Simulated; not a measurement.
# Bi2WO6: the cell at several levels of theory

Aim: relax Bi2WO6, database structure with PBE and r2SCAN and see how far the functionals disagree on the cell.

Program: an electronic-structure code. PAW datasets, plane waves, zero pressure. (Simulation; spin polarisation is off.)

## Step 1: The system as given

Space group Aea2 (No. 41), orthorhombic; a = 5.487 Å, b = 16.553 Å, c = 5.493 Å in the conventional setting, 13.86 Å³ an atom. 

The structure in full:

```
CELL_PARAMETERS angstrom
5.48711 0.00000 0.00000
0.00000 8.27625 2.74669
0.00000 -8.27625 2.74669
ATOMIC_POSITIONS crystal
Bi 0.02363 0.71236 0.36571
Bi 0.97637 0.36571 0.71236
Bi 0.47637 0.21236 0.86571
Bi 0.52363 0.86571 0.21236
W 0.50000 0.50633 0.50633
W 0.00000 0.00633 0.00633
O 0.41904 0.54322 0.32794
O 0.58096 0.32794 0.54322
O 0.08096 0.04322 0.82794
O 0.91904 0.82794 0.04322
O 0.24443 0.19599 0.23919
O 0.75557 0.23919 0.19599
O 0.76224 0.00909 0.51017
O 0.23776 0.51017 0.00909
O 0.73776 0.50909 0.01017
O 0.26224 0.01017 0.50909
O 0.74443 0.73919 0.69599
O 0.25557 0.69599 0.73919
```

## Step 2: Relaxation with PBE

Input file input.yaml:

```yaml
crystal:
  lattice:
    - [5.48711112, 0.0, 0.0]
    - [0.0, 8.27625207, 2.74669485]
    - [0.0, -8.27625207, 2.74669485]
  atoms:
    - { symbol: Bi, position: [0.02362751, 0.71236433, 0.36571111] }
    - { symbol: Bi, position: [0.97637249, 0.36571111, 0.71236433] }
    - { symbol: Bi, position: [0.47637249, 0.21236433, 0.86571111] }
    - { symbol: Bi, position: [0.52362751, 0.86571111, 0.21236433] }
    - { symbol: W, position: [0.5, 0.50632939, 0.50632939] }
    - { symbol: W, position: [0.0, 0.00632939, 0.00632939] }
    - { symbol: O, position: [0.41903716, 0.54321996, 0.32793925] }
    - { symbol: O, position: [0.58096284, 0.32793925, 0.54321996] }
    - { symbol: O, position: [0.08096284, 0.04321996, 0.82793925] }
    - { symbol: O, position: [0.91903716, 0.82793925, 0.04321996] }
    - { symbol: O, position: [0.24442723, 0.19598959, 0.23919303] }
    - { symbol: O, position: [0.75557277, 0.23919303, 0.19598959] }
    - { symbol: O, position: [0.7622444, 0.00908548, 0.51016787] }
    - { symbol: O, position: [0.2377556, 0.51016787, 0.00908548] }
    - { symbol: O, position: [0.7377556, 0.50908548, 0.01016787] }
    - { symbol: O, position: [0.2622444, 0.01016787, 0.50908548] }
    - { symbol: O, position: [0.74442723, 0.73919303, 0.69598959] }
    - { symbol: O, position: [0.25557277, 0.69598959, 0.73919303] }
kpoints:
  mp_grid: { grid: [4, 4, 4] }
hamiltonian:
  xc: pbe
scf:
  occupations: { method: fermi_dirac, width: 0.02 }
relax:
  f_tol: 0.005
  cell: {}
```

The program printed:

```text
Engine: dft, x86_64-unknown-linux-gnu
Pseudopotentials: kind: paw
Pseudopotential: Bi, paw, valence charge 15, recommended cutoff 420 eV (normal), Bi.paw
Pseudopotential: W, paw, valence charge 14, recommended cutoff 420 eV (normal), W.paw
Pseudopotential: O, paw, valence charge 6, recommended cutoff 420 eV (normal), O.paw
Functional definition: PBE
  parameter kappa = 0.804
  parameter beta = 0.06672455060314922
  exchange = pbe_x(kappa = kappa, mu = beta*pi^2/3)
  correlation = pbe_c(beta = beta)
Crystal: 18 atoms, lattice volume = 249.470 Å³
Basis set: ecut = 420 eV, 4893 PW (Γ), exchange–correlation on 80×120×120 points (8 copies of the dense FFT grid, shifted against one another)
Bands: 98, of which v1, the nominal top of the filled ones, is band 80 counted from 1 (79 counted from 0)
Symmetry: 4 space group operations
Space group: Aea2 (ITA 41), of the structure as read, at distance tolerance 6.3e-5 Å
k-points: 21 of 64 (time reversal used)
Non-local potential: Bi, projectors of the file, l = 0: 2, l = 1: 2, l = 2: 2, l = 3: 2
Non-local potential: W, projectors of the file, l = 0: 3, l = 1: 2, l = 2: 2, l = 3: 1
Non-local potential: O, projectors of the file, l = 0: 2, l = 1: 2, l = 2: 1
PAW form: soft (Blöchl's): semilocal exchange-correlation on the pseudo side does not see the compensation charge
PAW one-centre angular grid: Bi, 590 points (default); XC on 64 Gauss nodes
PAW one-centre angular grid: W, 590 points (default); XC on 64 Gauss nodes
PAW one-centre angular grid: O, 110 points (default); XC on 64 Gauss nodes
Initial density: superposition of atomic densities (neutral atoms: chi_scale 0, normalization atom), corrected by the library's trained network
Initial wavefunctions: pseudopotential atomic-orbital guess
Functional: x = pbe(κ = 0.804, μ = 0.2195149727645171), c = pbe(β = 0.06672455060314922)
SCF iter   1: F=—  HF=-77165.978152 eV  |F-HF|=—  |Δ(HF+E_count)|=         —  Δρ=3.61e-3  dr2=2.21e-2  ethr=1.77e-3  ⟨swp⟩=6.1  Hψ=7763  notcnv=0  defer=15
preconditioner: auto → Resta (q_TF=auto, 2.534 Å⁻¹)  ε∞=4.2  [insulator: Δε(μ)=1.979 eV  Ē_g=15.711 eV  σ=0.020 eV  W_gap=1.00  n_scr=64 (ndim 8)  ℏωp=28.2 eV  f_vac=0.024  D(μ)=0.00/eV (n_scr^D=0)  ε∞_Penn≈4.2]
SCF iter   2: F=—  HF=-77165.980924 eV  |F-HF|=—  |Δ(HF+E_count)|=   2.77e-3  Δρ=1.87e-3  dr2=4.28e-3  ethr=1.38e-5  ⟨swp⟩=2.0  Hψ=3582  notcnv=0  defer=238
SCF iter   3: F=—  HF=-77165.982092 eV  |F-HF|=—  |Δ(HF+E_count)|=   1.17e-3  Δρ=9.28e-4  dr2=2.03e-3  ethr=2.67e-6  ⟨swp⟩=2.0  Hψ=2877  notcnv=0  defer=238
SCF iter   4: F=—  HF=-77165.982180 eV  |F-HF|=—  |Δ(HF+E_count)|=   8.83e-5  Δρ=2.11e-4  dr2=9.36e-5  ethr=1.27e-6  ⟨swp⟩=2.0  Hψ=2577  notcnv=0  defer=238
SCF iter   5: F=—  HF=-77165.981672 eV  |F-HF|=—  |Δ(HF+E_count)|=   5.08e-4  Δρ=9.06e-5  dr2=2.07e-5  ethr=5.85e-8  ⟨swp⟩=2.0  Hψ=2853  notcnv=0  defer=238
SCF iter   6: F=—  HF=-77165.981674 eV  |F-HF|=—  |Δ(HF+E_count)|=   1.85e-6  Δρ=5.27e-5  dr2=5.95e-6  ethr=1.29e-8  ⟨swp⟩=2.0  Hψ=2822  notcnv=0  defer=238
SCF iter   7: F=—  HF=-77165.981675 eV  |F-HF|=—  |Δ(HF+E_count)|=   4.69e-7  Δρ=1.33e-5  dr2=4.53e-7  ethr=3.72e-9  ⟨swp⟩=2.0  Hψ=2523  notcnv=0  defer=238
SCF iter   8: F=-77165.981675 eV  HF=-77165.981675 eV  |F-HF|=1.91e-8  |Δ(HF+E_count)|=   2.87e-7  Δρ=5.49e-6  dr2=6.85e-8  ethr=6.25e-11  ⟨swp⟩=5.0  Hψ=7339  notcnv=0
SCF 1 converged in 8 iterations: F = -77165.981675 eV  dr2 = 6.85e-8
relax step   1: F+E_penalty+E_count = -77165.98167478 eV  Δ(F+E_penalty+E_count) = +0.000e0 eV  max|allowed force component| = 2.159e-1 eV/Å  Δτ_max = 0.0000 Å  P = +4.404 GPa  Ω = 249.470 Å³  (8 SCF iters, dr2 threshold 1.00e-7 eV, accepted)
[... from here on, the SCF cycles and remarks between the steps are left out ...]
relax step   2: F+E_penalty+E_count = -77165.93959210 eV  Δ(F+E_penalty+E_count) = +4.208e-2 eV  max|allowed force component| = 5.412e-1 eV/Å  Δτ_max = 0.0693 Å  P = -2.320 GPa  Ω = 266.426 Å³  energy of the carried Pulay correction = -6.119e-2 eV  (9 SCF iters, dr2 threshold 1.80e-6 eV, accepted)
relax step   3: F+E_penalty+E_count = -77166.06619449 eV  Δ(F+E_penalty+E_count) = -1.266e-1 eV  max|allowed force component| = 3.454e-1 eV/Å  Δτ_max = 0.0402 Å  P = -0.171 GPa  Ω = 259.269 Å³  energy of the carried Pulay correction = -3.586e-2 eV  (7 SCF iters, dr2 threshold 1.80e-6 eV, accepted)
relax step   4: F+E_penalty+E_count = -77166.05558779 eV  Δ(F+E_penalty+E_count) = +1.061e-2 eV  max|allowed force component| = 6.109e-1 eV/Å  Δτ_max = 0.0596 Å  P = +0.506 GPa  Ω = 259.655 Å³  energy of the carried Pulay correction = -3.724e-2 eV  (7 SCF iters, dr2 threshold 1.80e-6 eV, rejected (line search))
relax step   5: F+E_penalty+E_count = -77166.08123459 eV  Δ(F+E_penalty+E_count) = -1.504e-2 eV  max|allowed force component| = 6.353e-2 eV/Å  Δτ_max = 0.0291 Å  P = +0.284 GPa  Ω = 260.153 Å³  energy of the carried Pulay correction = -3.903e-2 eV  (11 SCF iters, accepted)
relax step   6: F+E_penalty+E_count = -77166.08019051 eV  Δ(F+E_penalty+E_count) = +1.044e-3 eV  max|allowed force component| = 6.856e-2 eV/Å  Δτ_max = 0.0368 Å  P = +0.208 GPa  Ω = 260.781 Å³  energy of the carried Pulay correction = -4.127e-2 eV  (7 SCF iters, dr2 threshold 2.52e-7 eV, accepted)
relax step   7: F+E_penalty+E_count = -77166.07660392 eV  Δ(F+E_penalty+E_count) = +3.587e-3 eV  max|allowed force component| = 1.677e-1 eV/Å  Δτ_max = 0.0151 Å  P = -0.467 GPa  Ω = 261.717 Å³  energy of the carried Pulay correction = -4.460e-2 eV  (7 SCF iters, dr2 threshold 2.94e-7 eV, rejected (line search))
relax step   8: F+E_penalty+E_count = -77166.08179184 eV  Δ(F+E_penalty+E_count) = -1.601e-3 eV  max|allowed force component| = 3.067e-2 eV/Å  Δτ_max = 0.0075 Å  P = +0.080 GPa  Ω = 261.206 Å³  energy of the carried Pulay correction = -4.278e-2 eV  (10 SCF iters, accepted)
relax step   9: F+E_penalty+E_count = -77166.08115075 eV  Δ(F+E_penalty+E_count) = +6.411e-4 eV  max|allowed force component| = 1.188e-2 eV/Å  Δτ_max = 0.0084 Å  P = -0.009 GPa  Ω = 261.646 Å³  energy of the carried Pulay correction = -4.435e-2 eV  (7 SCF iters, dr2 threshold 5.88e-8 eV, accepted)
relax step  10: F+E_penalty+E_count = -77166.08172480 eV  Δ(F+E_penalty+E_count) = -5.740e-4 eV  max|allowed force component| = 1.056e-2 eV/Å  Δτ_max = 0.0014 Å  P = +0.053 GPa  Ω = 261.484 Å³  energy of the carried Pulay correction = -4.377e-2 eV  (7 SCF iters, dr2 threshold 9.20e-9 eV, rejected (line search))
relax step  11: F+E_penalty+E_count = -77166.08120474 eV  Δ(F+E_penalty+E_count) = -5.398e-5 eV  max|allowed force component| = 1.474e-3 eV/Å  Δτ_max = 0.0006 Å  P = -0.007 GPa  Ω = 261.645 Å³  energy of the carried Pulay correction = -4.435e-2 eV  (9 SCF iters, accepted)
relax step  12: F+E_penalty+E_count = -77166.13890886 eV  Δ(F+E_penalty+E_count) = -5.770e-2 eV  max|allowed force component| = 2.357e-3 eV/Å  Δτ_max = 0.0000 Å  P = +0.341 GPa  Ω = 261.645 Å³  stress off target by 3.64e-1 GPa  SCF on the basis re-selected at this cell (its energy is not comparable with the rows above)  (8 SCF iters)
relax step  13: F+E_penalty+E_count = -77166.13459182 eV  Δ(F+E_penalty+E_count) = +4.317e-3 eV  max|allowed force component| = 2.607e-2 eV/Å  Δτ_max = 0.0065 Å  P = -0.176 GPa  Ω = 263.165 Å³  energy of the carried Pulay correction = -5.445e-3 eV  (6 SCF iters, dr2 threshold 3.32e-7 eV, accepted)
relax step  14: F+E_penalty+E_count = -77166.13296496 eV  Δ(F+E_penalty+E_count) = +1.627e-3 eV  max|allowed force component| = 5.278e-2 eV/Å  Δτ_max = 0.0151 Å  P = -0.171 GPa  Ω = 263.591 Å³  energy of the carried Pulay correction = -6.985e-3 eV  (7 SCF iters, dr2 threshold 1.02e-7 eV, rejected (line search))
relax step  15: F+E_penalty+E_count = -77166.13481533 eV  Δ(F+E_penalty+E_count) = -2.235e-4 eV  max|allowed force component| = 2.889e-2 eV/Å  Δτ_max = 0.0072 Å  P = +0.031 GPa  Ω = 263.244 Å³  energy of the carried Pulay correction = -5.721e-3 eV  (10 SCF iters, accepted)
relax step  16: F+E_penalty+E_count = -77166.13492144 eV  Δ(F+E_penalty+E_count) = -1.061e-4 eV  max|allowed force component| = 9.583e-3 eV/Å  Δτ_max = 0.0027 Å  P = -0.016 GPa  Ω = 263.234 Å³  energy of the carried Pulay correction = -5.682e-3 eV  (7 SCF iters, dr2 threshold 5.22e-8 eV, accepted)
relax step  17: F+E_penalty+E_count = -77166.13500258 eV  Δ(F+E_penalty+E_count) = -8.113e-5 eV  max|allowed force component| = 4.811e-3 eV/Å  Δτ_max = 0.0015 Å  P = +0.011 GPa  Ω = 263.223 Å³  energy of the carried Pulay correction = -5.643e-3 eV  (6 SCF iters, dr2 threshold 5.74e-9 eV, accepted)
relax step  18: F+E_penalty+E_count = -77166.14101238 eV  Δ(F+E_penalty+E_count) = -6.010e-3 eV  max|allowed force component| = 4.891e-3 eV/Å  Δτ_max = 0.0000 Å  P = +0.027 GPa  Ω = 263.223 Å³  stress off target by 3.71e-2 GPa  SCF on the basis re-selected at this cell (its energy is not comparable with the rows above)  (6 SCF iters)
basis re-selected at this cell: Δ(F+E_penalty+E_count) = -6.010e-3 eV, ΔP = +0.016 GPa vs the last step (what re-selecting the basis moved, of the pressure what is left beyond the Pulay correction that the steps carried, after the strain that the cell walked since its last selection, with what the two solves' SCF thresholds leave and, on support functions, any second-order correction that the steps lacked; it is no measure of the basis error at this ecutwfc). This SCF's stress stands 3.71e-2 GPa from its target on what of the cell is left free (relax.cell.stress_tol is 5.00e-2 GPa) and its largest allowed force component is 4.89e-3 eV/Å (relax.f_tol is 5.00e-3 eV/Å): within both
SCF converged after 6 iterations
Free energy (F): -77166.141012 eV
Harris-Foulkes:  -77166.141012 eV  (|F-HF|=1.02e-10)
Internal energy: -77166.141012 eV  (E = F + TS)
E sigma→0 (E₀):  -77166.141012 eV
Fermi energy:    9.932306 eV
--- Per-component energies (eV) ---
  E_band       = -899.406948
  E_kinetic    = 4189.384980
  E_local      = -12251.068213  (includes V_loc(G=0)·N_el)
  E_nonlocal   = 2830.957998
  E_hartree    = 4166.038651
  E_xc         = -2021.997115
  E_vxc        = -2179.410901  (∫ρ·V_xc dr)
  E_paw        = -61671.540280  (= ΣΔE_a)
  E_vpaw       = -1821.375261  (= ΣTr[D̂ρ^β])
  E_aug_tail   = 0.027251  (compensation charges beyond the density's cutoff)
  E_ewald      = -12407.944284
  E_smearing   = -0.000000  (= −TS)
  E_closure    = -0.000000  (closes the sum)
  Σ components = -77166.141012   (vs F -77166.141012, Δ=0.00e0)
--- Forces (eV/Å), atoms counted from 1 ---
  atom   1  Bi    -0.00008843     0.00096009    -0.00048802
  atom   2  Bi     0.00008843    -0.00096009    -0.00048802
  atom   3  Bi     0.00008843     0.00096009    -0.00048802
  atom   4  Bi    -0.00008843    -0.00096009    -0.00048802
  atom   5  W     -0.00000000     0.00000000    -0.00130470
  atom   6  W      0.00000000    -0.00000000    -0.00130470
  atom   7  O     -0.00103736     0.00489141    -0.00208697
  atom   8  O      0.00103736    -0.00489141    -0.00208697
  atom   9  O      0.00103736     0.00489141    -0.00208697
  atom  10  O     -0.00103736    -0.00489141    -0.00208697
  atom  11  O      0.00300970    -0.00168096     0.00232286
  atom  12  O     -0.00300970     0.00168096     0.00232286
  atom  13  O      0.00074933     0.00075392     0.00090346
  atom  14  O     -0.00074933    -0.00075392     0.00090346
  atom  15  O     -0.00074933     0.00075392     0.00090346
  atom  16  O      0.00074933    -0.00075392     0.00090346
  atom  17  O      0.00300970     0.00168096     0.00232286
  atom  18  O     -0.00300970    -0.00168096     0.00232286
  max |Σ_I F_I| component: 4.08e-6 eV/Å
--- Stress (GPa, compression-positive) ---
        0.017653      -0.000000       0.000000
       -0.000000       0.037123       0.000000
        0.000000       0.000000       0.025299
  P = ⅓ Tr σ = 0.0267 GPa (0.267 kbar)
--- Band table (eV; the first three rows and the last of 21) ---
  k-point 0: bands = ["-65.7052", "-65.7047", "-30.1020", "-30.0638", "-30.0516", "-30.0111", "-29.9346", "-29.9283", "-13.2027", "-13.1921", "-13.1854", "-13.0150", "-13.0114", "-13.0039", "-13.0032", "-12.9865", "-12.9830", "-12.9733", "-12.9558", "-12.9524", "-12.9389", "-12.9368", "-12.9368", "-12.9288", "-12.9240", "-12.9203", "-12.9169", "-12.9134", "-9.5663", "-9.1206", "-8.5575", "-8.2468", "-8.1303", "-8.0040", "-7.9636", "-7.9574", "-7.8973", "-7.4606", "-7.2517", "-7.0120", "-1.0079", "-0.8059", "-0.5940", "1.3061", "2.6333", "2.6917", "3.5519", "3.6416", "3.7527", "4.0269", "4.5779", "4.7123", "4.7485", "5.1748", "5.5208", "5.5547", "5.5995", "5.6985", "5.8601", "5.8745", "5.9573", "6.1999", "6.2484", "6.3388", "6.6091", "6.6849", "6.8272", "6.9774", "7.1812", "7.2678", "7.7074", "7.8189", "8.0434", "8.0511", "8.1194", "8.1237", "8.1639", "8.2825", "8.3343", "8.5352", "11.1572", "11.8522", "12.1637", "12.3719", "12.4794", "12.6619", "12.7900", "13.1032", "13.2650", "13.3215", "13.8806", "14.0859", "14.5128", "15.1477", "15.3457", "15.3736", "15.4753", "15.5448"]
[... 3 lines left out ...]
--- Relaxed structure (16 steps of the walk, 12 accepted, 2 SCFs on fresh bases) ---
  F+E_penalty+E_count = -77166.14101238 eV   max|allowed force component| = 4.891e-3 eV/Å   (the final SCF, on the basis selected at the relaxed cell)
  cell:  # Å, volume = 263.2227 Å³
    - [5.567395750065094, -5.3147944402695754e-18, -1.1181933095570306e-17]
    - [-1.3613709454922258e-17, 8.420661712272697, 2.8073397475071538]
    - [2.4189815279807967e-18, -8.420661712272697, 2.8073397475071538]
  atoms:
    - { symbol: Bi, position: [0.0271392777411196, 0.726341094613211, 0.3780796192836793] }
    - { symbol: Bi, position: [0.9728607222588807, 0.3780796192836793, 0.726341094613211] }
    - { symbol: Bi, position: [0.4728607222588801, 0.22634109461321095, 0.8780796192836793] }
    - { symbol: Bi, position: [0.5271392777411198, 0.8780796192836793, 0.22634109461321095] }
    - { symbol: W, position: [0.5, 0.505029419828607, 0.505029419828607] }
    - { symbol: W, position: [8.466343964497386e-20, 0.005029419828606981, 0.005029419828606981] }
    - { symbol: O, position: [0.41160281198647997, 0.5300384059371626, 0.3213497403178977] }
    - { symbol: O, position: [0.5883971880135201, 0.3213497403178977, 0.5300384059371626] }
    - { symbol: O, position: [0.08839718801352024, 0.030038405937162782, 0.8213497403178978] }
    - { symbol: O, position: [0.9116028119864797, 0.8213497403178978, 0.030038405937162782] }
    - { symbol: O, position: [0.23919977179217242, 0.18533409503037013, 0.2326279622052152] }
    - { symbol: O, position: [0.7608002282078276, 0.23262796220521523, 0.18533409503037013] }
    - { symbol: O, position: [0.765028124077971, 0.015428840504750185, 0.5157708322791066] }
    - { symbol: O, position: [0.23497187592202903, 0.5157708322791066, 0.015428840504750185] }
    - { symbol: O, position: [0.7349718759220288, 0.5154288405047502, 0.015770832279106722] }
    - { symbol: O, position: [0.26502812407797094, 0.015770832279106722, 0.5154288405047502] }
    - { symbol: O, position: [0.7391997717921724, 0.7326279622052154, 0.6853340950303703] }
    - { symbol: O, position: [0.26080022820782756, 0.6853340950303703, 0.7326279622052154] }
```

Run time: 21 s. Hardware: 1 × NVIDIA H100 80GB HBM3 with 4 threads of AMD EPYC 7R13 (Zen 3), shared host; peak host memory 1.4 GiB.

Ionic steps:

```
step  energy change (meV/atom)  largest force (eV/Å)  pressure (GPa)  volume (Å³/atom)
   1                       0.0                0.2159            4.40            13.859
   2                       2.3                0.5412           -2.32            14.801
   3                      -4.7                0.3454           -0.17            14.404
  4*                      -4.1                0.6109            0.51            14.425
   5                      -5.5                0.0635            0.28            14.453
   6                      -5.5                0.0686            0.21            14.488
  7*                      -5.3                0.1677           -0.47            14.540
   8                      -5.6                0.0307            0.08            14.511
   9                      -5.5                0.0119           -0.01            14.536
 10*                      -5.6                0.0106            0.05            14.527
  11                      -5.5                0.0015           -0.01            14.536
  12                      -8.7                0.0024            0.34            14.536
  13                      -8.5                0.0261           -0.18            14.620
 14*                      -8.4                0.0528           -0.17            14.644
  15                      -8.5                0.0289            0.03            14.625
  16                      -8.5                0.0096           -0.02            14.624
  17                      -8.5                0.0048            0.01            14.623
  18                      -8.9                0.0049            0.03            14.623
```

A star marks a trial step that the optimiser took back.

Steps 12, 18 solve the same cell on a plane-wave basis chosen anew, so the energy can jump there without a move.

The table lists every geometry solved, with passes on a fresh basis, whose energies don't compare exactly with the rows above.

```
                       before   after   change
                a (Å)   5.487   5.567  +1.46 %
                b (Å)  16.553  16.841  +1.74 %
                c (Å)   5.493   5.615  +2.21 %
     volume (Å³/atom)  13.859  14.623  +5.51 %
shortest distance (Å)   1.809   1.801  -0.46 %
          space group    Aea2    Aea2     same
```

[end of part 1 of 2]
